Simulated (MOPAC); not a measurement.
**C8H17Cl (1-chlorooctane): AM1**

Aim: the adiabatic ionisation energy of C8H17Cl (1-chlorooctane) at AM1, from 2 runs. 

Program for the calculation: MOPAC 23.2.5.

11 further runs of the same task are left out: 11 set aside as unsound or not needed.

**Measured values to compare with.**

CRC Handbook of Chemistry and Physics quotes, for the gas at 298.15 K: heat of formation -57.1 kcal/mol.

How close the calculation comes is told below.

### 1 The system as given

C8H17Cl has 26 atoms, charge 0, and is taken as a singlet. As SMILES, `CCCCCCCCCl`. All atoms were displaced at random from a relaxed shape. The run starts from this shape.

Some bond lengths: C1–C2 1.511 Å, C2–C3 1.503 Å, C3–C4 1.552 Å, C4–C5 1.512 Å, C5–C6 1.521 Å, C6–C7 1.526 Å, C7–C8 1.526 Å, C8–Cl9 1.781 Å, C1–H10 1.084 Å, C1–H11 1.087 Å, C1–H12 1.099 Å, C2–H13 1.095 Å, C2–H14 1.091 Å, C3–H15 1.115 Å, C3–H16 1.108 Å, C4–H17 1.097 Å. Some angles: C1–C2–C3 112.7°, C2–C3–C4 115.3°, C3–C4–C5 113.7°, C4–C5–C6 112.1°, C5–C6–C7 113.3°, C6–C7–C8 109.8°, C7–C8–Cl9 109.9°, C1–C2–H13 110.1°, C1–C2–H14 110.7°, C3–C2–H13 108.2°.

### 2 A geometry optimisation at AM1

Contents of input.mop:

```
AM1 DISP CYCLES=300 GNORM=0.02 GRADIENTS PRECISE THREADS=1 AUX(PRECISION=6)
1-chlorooctane

C     -3.032403    -2.479530    -1.758553
C     -1.633389    -2.042946    -1.389274
C     -1.594341    -0.664928    -0.791113
C     -0.183236    -0.154163    -0.395202
C     -0.185068     1.238067     0.194153
C      1.221909     1.749196     0.461102
C      1.923226     1.020981     1.604214
C      3.274541     1.674082     1.880227
Cl     4.104886     0.815732     3.202142
H     -3.476676    -1.807027    -2.483978
H     -3.003635    -3.485956    -2.169560
H     -3.662953    -2.497444    -0.858465
H     -0.991309    -2.048404    -2.276477
H     -1.193059    -2.732142    -0.667924
H     -2.232949    -0.630257     0.122717
H     -2.057695     0.050469    -1.498678
H      0.423932    -0.181654    -1.308439
H      0.253986    -0.885986     0.285073
H     -0.687120     1.902709    -0.529437
H     -0.758721     1.222602     1.101613
H      1.157793     2.843300     0.712215
H      1.829296     1.686940    -0.464899
H      1.315679     1.069157     2.490884
H      2.083016    -0.027150     1.312443
H      3.145240     2.695034     2.202410
H      3.933892     1.647473     1.015648
```

Started as:

```bash
mopac input.mop
```

input.out:

```text
MOPAC v23.2.5
AM1 CALCULATION RESULTS
[...]
 *  GNORM      - EXIT WHEN GRADIENT NORM DROPS BELOW 0.020
[...]
           Empirical Formula: C8 H17 Cl  =    26 atoms
      MOLECULAR POINT GROUP   :   C1
[...]
 CYCLE:     1 TIME:   0.020 TIME LEFT:  2.00D  GRAD.:   135.906 HEAT: -58.66470
[...]
 CYCLE:   162 TIME:   0.016 TIME LEFT:  2.00D  GRAD.:     0.047 HEAT: -66.60296
[...]
     SCF FIELD WAS ACHIEVED
[...]
                              SUM =        -66.60296 KCAL/MOL = FINAL HEAT OF FORMATION
          TOTAL ENERGY            =      -1634.30234 EV
          ELECTRONIC ENERGY       =      -7837.75703 EV
          CORE-CORE REPULSION     =       6203.45469 EV
          COSMO AREA              =        214.61 SQUARE ANGSTROMS
          COSMO VOLUME            =        212.45 CUBIC ANGSTROMS
          GRADIENT NORM           =          0.04693          =       0.00920 PER ATOM
          IONIZATION POTENTIAL    =         11.077044 EV
          HOMO LUMO ENERGIES (EV) =        -11.077  1.514
          NO. OF FILLED LEVELS    =         28
          MOLECULAR WEIGHT        =        148.6753         POINT GROUP:  C1
[...]
              NET ATOMIC CHARGES AND DIPOLE CONTRIBUTIONS
  ATOM NO.   TYPE          CHARGE      No. of ELECS.   s-Pop       p-Pop
    1          C          -0.210593        4.2106     1.22398     2.98661
    2          C          -0.158704        4.1587     1.21559     2.94312
    3          C          -0.158058        4.1581     1.21817     2.93989
    4          C          -0.158781        4.1588     1.21831     2.94047
    5          C          -0.156108        4.1561     1.21763     2.93847
    6          C          -0.157657        4.1577     1.21806     2.93959
    7          C          -0.170791        4.1708     1.22088     2.94991
    8          C          -0.113710        4.1137     1.24174     2.87197
    9         Cl          -0.127046        7.1270     1.98516     5.14188
   10          H           0.071814        0.9282     0.92819
   11          H           0.072440        0.9276     0.92756
   12          H           0.072189        0.9278     0.92781
[...]
 DIPOLE           X         Y         Z       TOTAL
 POINT-CHG.    -1.027     0.541    -1.331     1.766
 HYBRID         0.049     0.043     0.001     0.065
 SUM           -0.978     0.584    -1.330     1.751
[...]
 * JOB ENDED NORMALLY *
[...]
```

It took 2.7 s on 1 thread of AMD EPYC 7R43 (Zen 3), shared host.

Steps, from the record of the run:

```csv
step,energy from the first frame kept (eV),largest force (eV/Å)
0,0.0000,1.9687
7,-0.3244,0.4513
14,-0.3398,0.0634
21,-0.3420,0.0818
28,-0.3427,0.0300
35,-0.3429,0.0096
42,-0.3430,0.0104
49,-0.3433,0.0118
56,-0.3435,0.0064
63,-0.3436,0.0075
70,-0.3438,0.0074
77,-0.3439,0.0045
84,-0.3440,0.0262
91,-0.3441,0.0033
98,-0.3441,0.0026
105,-0.3441,0.0043
112,-0.3442,0.0012
119,-0.3442,0.0020
126,-0.3442,0.0015
133,-0.3442,0.0123
140,-0.3442,0.0044
147,-0.3441,0.0537
154,-0.3442,0.0045
161,-0.3442,0.0007
```

After the run. Some bond lengths: C1–C2 1.507 Å, C2–C3 1.514 Å, C3–C4 1.514 Å, C4–C5 1.514 Å, C5–C6 1.514 Å, C6–C7 1.515 Å, C7–C8 1.510 Å, C8–Cl9 1.757 Å, C1–H10 1.117 Å, C1–H11 1.117 Å, C1–H12 1.117 Å, C2–H13 1.122 Å, C2–H14 1.122 Å, C3–H15 1.122 Å, C3–H16 1.122 Å, C4–H17 1.122 Å. Some angles: C1–C2–C3 111.5°, C2–C3–C4 111.3°, C3–C4–C5 111.2°, C4–C5–C6 112.5°, C5–C6–C7 112.2°, C6–C7–C8 110.3°, C7–C8–Cl9 111.6°, C1–C2–H13 109.6°, C1–C2–H14 109.6°, C3–C2–H13 109.4°.

### 3 The doublet cation: a structure relaxation at AM1

Contents of calc.mop:

```
CYCLES=300 DOUBLET GNORM=0.05 DISP UHF CHARGE=1 AM1 AUX(PRECISION=9) THREADS=1
C8H17Cl optimise

C     -2.993581 +1    -2.467714 +1    -1.696452 +1
C     -1.591038 +1    -1.992652 +1    -1.417734 +1
C     -1.587314 +1    -0.634375 +1    -0.748991 +1
C     -0.176157 +1    -0.157444 +1    -0.479025 +1
C     -0.175960 +1     1.202391 +1     0.186580 +1
C      1.222986 +1     1.722128 +1     0.441753 +1
C      1.878376 +1     1.044876 +1     1.628374 +1
C      3.261630 +1     1.606767 +1     1.854324 +1
Cl     4.054509 +1     0.844689 +1     3.224209 +1
H     -3.525454 +1    -1.753337 +1    -2.370447 +1
H     -2.973342 +1    -3.469356 +1    -2.189749 +1
H     -3.576908 +1    -2.553439 +1    -0.747850 +1
H     -1.013819 +1    -1.937560 +1    -2.378494 +1
H     -1.065526 +1    -2.734304 +1    -0.759664 +1
H     -2.157067 +1    -0.689627 +1     0.215927 +1
H     -2.116974 +1     0.107376 +1    -1.403273 +1
H      0.393309 +1    -0.104407 +1    -1.444370 +1
H      0.351411 +1    -0.900364 +1     0.175593 +1
H     -0.718777 +1     1.931922 +1    -0.472065 +1
H     -0.740825 +1     1.146705 +1     1.154402 +1
H      1.172359 +1     2.827372 +1     0.632540 +1
H      1.854486 +1     1.571488 +1    -0.473362 +1
H      1.249698 +1     1.197061 +1     2.545287 +1
H      1.940360 +1    -0.060889 +1     1.448255 +1
H      3.221426 +1     2.699515 +1     2.079117 +1
H      3.918461 +1     1.429699 +1     0.969207 +1
```

Started as:

```bash
mopac calc.mop
```

calc.out:

```text
MOPAC v23.2.5
AM1 CALCULATION RESULTS
[...]
 *  GNORM      - EXIT WHEN GRADIENT NORM DROPS BELOW 0.050
[...]
           Empirical Formula: C8 H17 Cl  =    26 atoms
      MOLECULAR POINT GROUP   :   C1
[...]
 CYCLE:     1 TIME:   0.570 TIME LEFT:  2.00D  GRAD.:   128.061 HEAT:  182.8915
[...]
 CYCLE:   235 TIME:   0.016 TIME LEFT:  2.00D  GRAD.:     0.133 HEAT:  173.7836
[...]
     SCF FIELD WAS ACHIEVED
[...]
                              SUM =        173.78362 KCAL/MOL = FINAL HEAT OF FORMATION
          TOTAL ENERGY            =      -1623.87819 EV
          ELECTRONIC ENERGY       =      -7856.74366 EV
          CORE-CORE REPULSION     =       6232.86547 EV
          COSMO AREA              =        213.84 SQUARE ANGSTROMS
          COSMO VOLUME            =        212.02 CUBIC ANGSTROMS
          GRADIENT NORM           =          0.13339          =       0.02616 PER ATOM
          IONIZATION POTENTIAL    =         14.020476 EV
          ALPHA SOMO LUMO (EV)    =        -14.026 -3.577
          BETA  SOMO LUMO (EV)    =        -14.020 -9.408
          NO. OF ALPHA ELECTRONS  =         28
          NO. OF BETA  ELECTRONS  =         27
          MOLECULAR WEIGHT        =        148.6753         POINT GROUP:  C1
[...]
              NET ATOMIC CHARGES AND DIPOLE CONTRIBUTIONS
  ATOM NO.   TYPE          CHARGE      No. of ELECS.   s-Pop       p-Pop
    1          C          -0.226231        4.2262     1.22538     3.00086
    2          C          -0.172395        4.1724     1.22070     2.95170
    3          C          -0.199731        4.1997     1.23032     2.96941
    4          C          -0.103557        4.1036     1.25111     2.85244
    5          C          -0.194485        4.1945     1.22788     2.96661
    6          C          -0.189655        4.1897     1.22296     2.96669
    7          C          -0.163943        4.1639     1.22633     2.93762
    8          C          -0.137519        4.1375     1.23847     2.89905
    9         Cl          -0.068764        7.0688     1.98541     5.08335
   10          H           0.093740        0.9063     0.90626
   11          H           0.115763        0.8842     0.88424
   12          H           0.089616        0.9104     0.91038
[...]
 DIPOLE           X         Y         Z       TOTAL
 POINT-CHG.    -6.076    -0.533    -6.018     8.568
 HYBRID         0.044    -0.010    -0.062     0.077
 SUM           -6.032    -0.543    -6.080     8.581
[...]
                    (S**2)  =    0.754376
[...]
 * JOB ENDED NORMALLY *
[...]
```

Wall time 4.8 s (1 thread of AMD EPYC 7R43 (Zen 3), shared host).

Step by step:

```csv
step,energy from the first frame kept (eV),largest force (eV/Å)
0,0.0000,3.8335
10,-0.3400,0.4658
20,-0.3640,0.1220
30,-0.3682,0.0484
40,-0.3745,0.0581
50,-0.3782,0.0269
60,-0.3805,0.0348
70,-0.3821,0.0091
80,-0.3827,0.0113
90,-0.3833,0.0117
100,-0.3842,0.0107
110,-0.3852,0.0347
120,-0.3857,0.0156
130,-0.3871,0.0116
140,-0.3907,0.0317
150,-0.3920,0.0987
160,-0.3929,0.0118
170,-0.3932,0.0800
180,-0.3946,0.0112
190,-0.3948,0.0066
200,-0.3947,0.0905
210,-0.3949,0.0058
220,-0.3949,0.0143
230,-0.3950,0.0050
234,-0.3950,0.0036
```

After the run. Some bond lengths: C1–C2 1.508 Å, C2–C3 1.511 Å, C3–C4 1.465 Å, C4–C5 1.477 Å, C5–C6 1.511 Å, C6–C7 1.516 Å, C7–C8 1.511 Å, C8–Cl9 1.746 Å, C1–H10 1.117 Å, C1–H11 1.118 Å, C1–H12 1.117 Å, C2–H13 1.125 Å, C2–H14 1.123 Å, C3–H15 1.151 Å, C3–H16 1.134 Å, C4–H17 1.160 Å. Some angles: C1–C2–C3 111.3°, C2–C3–C4 114.9°, C3–C4–C5 118.1°, C4–C5–C6 114.1°, C5–C6–C7 111.4°, C6–C7–C8 110.9°, C7–C8–Cl9 110.9°, C1–C2–H13 109.4°, C1–C2–H14 109.7°, C3–C2–H13 108.8°.

### 4 Summary of results

Level: AM1.

| quantity | value |
| --- | --- |
| run 1, AM1: total energy at the end | -60.05950 Eh |
| run 1, AM1: dipole moment | 1.75 D |
| run 1, AM1: HOMO energy | -11.08 eV |
| run 1, AM1: LUMO energy | 1.51 eV |
| run 1, AM1: HOMO–LUMO gap | 12.59 eV |
| run 1, AM1: heat of formation | -66.6 kcal/mol |
| doublet cation: total energy at the end | -59.67642 Eh |
| doublet cation: HOMO energy (over α and β) | -14.02 eV |
| doublet cation: LUMO energy (over α and β) | -9.41 eV |
| doublet cation: heat of formation | 173.8 kcal/mol |
| doublet cation: ⟨S²⟩ | 0.754 |
| adiabatic ionisation energy (to the doublet cation, no zero-point term) | 10.424 eV |

The adiabatic ionisation energy (to the doublet cation, no zero-point term) is 10.42 eV (1006 kJ/mol). The optimisation (run 1, AM1) took 161 steps and changed the energy by -0.344 eV. The measured heat of formation at 298 K is -57.1 kcal/mol (CRC Handbook of Chemistry and Physics); the method is off by -9.5 kcal/mol. The optimisation (doublet cation) took 234 steps and changed the energy by -0.395 eV.
